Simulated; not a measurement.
**Ta2O3: one candidate structure**

Aim: relax Ta2O3 from this start, structure listed in a database for this formula (C2/m, No. 12), and see where it ends.

Computed with an electronic-structure code (DFT r2SCAN, scalar-relativistic, plane waves, PAW, unless a step's input says otherwise).

### 1 The structure to begin with

The structure is monoclinic, space group C2/m (No. 12). Conventional cell: a = 11.921 Å, b = 2.838 Å, c = 7.596 Å, α = 90.00°, β = 113.83°, γ = 90.00°. Ta (site symmetry m) has 6 O at 2.08 to 2.27 Å as nearest neighbours. Ta (site symmetry m) is surrounded by 6 O at 2.04 to 2.22 Å. Around O (site symmetry m) lie 4 Ta at 2.09 to 2.22 Å. Around O (site symmetry m) lie 5 Ta at 2.22 to 2.27 Å. O (site symmetry m) is surrounded by 3 Ta at 2.04 to 2.08 Å.

Structure file:

```
Ta O
1.0
     5.96074   -1.41894    0.00000
     5.96074    1.41894    0.00000
    -3.06918    0.00000    6.94796
Ta O
4 6
Cartesian
  -0.6367 0.0000 5.8676
  9.4890 0.0000 1.0804
  2.0842 0.0000 4.4662
  6.7681 0.0000 2.4818
  -0.0561 0.0000 3.8590
  8.9084 0.0000 3.0890
  1.7552 0.0000 1.0665
  7.0971 0.0000 5.8814
  5.0064 0.0000 1.4439
  3.8459 0.0000 5.5040
```

### 2 Probe: one point at the start

Input file input.yaml:

```yaml
crystal:
  lattice:
    - [5.960737, -1.418943, 0.0]
    - [5.960737, 1.418943, 0.0]
    - [-3.06918, 0.0, 6.947964]
  atoms:
    - { symbol: Ta, position: [0.164007, 0.164007, 0.844502] }
    - { symbol: Ta, position: [0.835993, 0.835993, 0.155498] }
    - { symbol: Ta, position: [0.340318, 0.340318, 0.642808] }
    - { symbol: Ta, position: [0.659682, 0.659682, 0.357192] }
    - { symbol: O, position: [0.138285, 0.138285, 0.55541] }
    - { symbol: O, position: [0.861715, 0.861715, 0.44459] }
    - { symbol: O, position: [0.186752, 0.186752, 0.153505] }
    - { symbol: O, position: [0.813248, 0.813248, 0.846495] }
    - { symbol: O, position: [0.473453, 0.473453, 0.207822] }
    - { symbol: O, position: [0.526547, 0.526547, 0.792178] }
basis:
  ecutwfc: 500
kpoints:
  mp_grid: { grid: [6, 6, 4] }
hamiltonian:
  xc: r2scan
scf:
  occupations: { method: gaussian, width: 0.1 }
  lower_state_search: "off"
output:
  forces: true
  stress: true
  eigenvalues: true
```

Started as:

```console
$ dft run input.yaml --threads 1 --pin off --max-ram 3072MiB --backend cpu --events-out ev --progress --plain --runs-dir out
```

The log of the run, shortened:

```text
[...]
SCF converged after 9 iterations
Free energy (F): -43196.999793 eV
[...]
E sigma→0 (E₀):  -43196.997391 eV
Entropy (-TS):   -0.004804 eV (-0.480 meV/atom)
Fermi energy:    15.249968 eV
[...]
--- Forces (eV/Å), atoms counted from 1 ---
  atom   1  Ta     0.01827634     0.00000000     0.29104342
  atom   2  Ta    -0.01827634    -0.00000000    -0.29104342
  atom   3  Ta    -0.24325250    -0.00000000    -0.18240479
  atom   4  Ta     0.24325250     0.00000000     0.18240479
  atom   5  O      0.00910847     0.00000000     0.21729236
  atom   6  O     -0.00910847    -0.00000000    -0.21729236
  atom   7  O     -0.09491369     0.00000000     0.19569696
  atom   8  O      0.09491369    -0.00000000    -0.19569696
[...]
--- Stress (GPa, compression-positive) ---
       -6.435310      -0.000000      -2.072767
       -0.000000      -7.230949      -0.000000
       -2.072769      -0.000000      -7.281945
  P = ⅓ Tr σ = -6.9827 GPa (-69.827 kbar)
--- Band table (eV; the first three rows and the last of 47) ---
[...]
```

Run time: 56 s. Hardware: 1 thread of Arm Neoverse V1, shared host; peak memory 0.79 GiB.

The probe gives pressure -7.0 GPa, largest force 0.30 eV/Å, gap on this mesh 0.08 eV. With stress or forces this large, a rough relaxation on a coarse mesh goes ahead of the careful one.

[end of part 1 of 4]
